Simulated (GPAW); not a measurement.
Runs of GPAW 26.7.0 on In3As. Symmetry: Pm-3m, No. 221, cubic system. The conventional cell has a = 4.672 Å, b = 4.672 Å, c = 4.672 Å, α = 90.00°, β = 90.00°, γ = 90.00°. Around In (site symmetry 4/mmm) lie 8 In at 3.30 Å and 4 As at 3.30 Å. Around As (site symmetry m-3m) lie 12 In at 3.30 Å. The cell comes from a database or a generator and needn't be the stable form of this composition.

| level | gap on the mesh (eV) | pressure (GPa) | relaxed volume (Å³/atom) |
| --- | --- | --- | --- |
| PBEsol+D3 | none | -0.1 | 23.43 |
| PBEsol+D4 | none | -0.1 | (b) |
| PBEsol | none | 0.0 | (a) |
| PBEsol+D3(BJ)+ATM | none | -0.1 | 22.95 |
| PBEsol+D3(BJ) | none | -0.1 | 22.83 |

Alike in all rows: task relaxation of cell and atoms; potentials or basis PAW data sets generated in the run's folder for this functional, pw; no spin polarisation; cell relaxed; k mesh 6 × 6 × 6; cutoff (eV) 600; smearing fermi-dirac 0.05 eV.

Q: Fill in the values left out.

A: (a) 23.99; (b) 23.31.

Caveats: the real-space grid changes only in steps as the cell moves; pairwise dispersion overbinds metals, which lowers pressure and volume (some runs).

A k mesh can miss the band edges, and the runs leave out spin-orbit coupling on As, In.

A gap of «none» marks a metal or a gap under the smearing width.

Run times: 5 timed runs behind this (inputs of 4 atoms) needed 2.7 to 2.8 min of wall time each (median 2.8 min), on one thread of Arm Neoverse V1. Of these: PBEsol cell relaxation, 2.7 min; PBEsol+D3 cell relaxation, 2.7 min; PBEsol+D3(BJ) cell relaxation, 2.8 min; PBEsol+D4 cell relaxation, 2.8 min. Each time covers all that its run computed. The hosts were shared with other jobs.
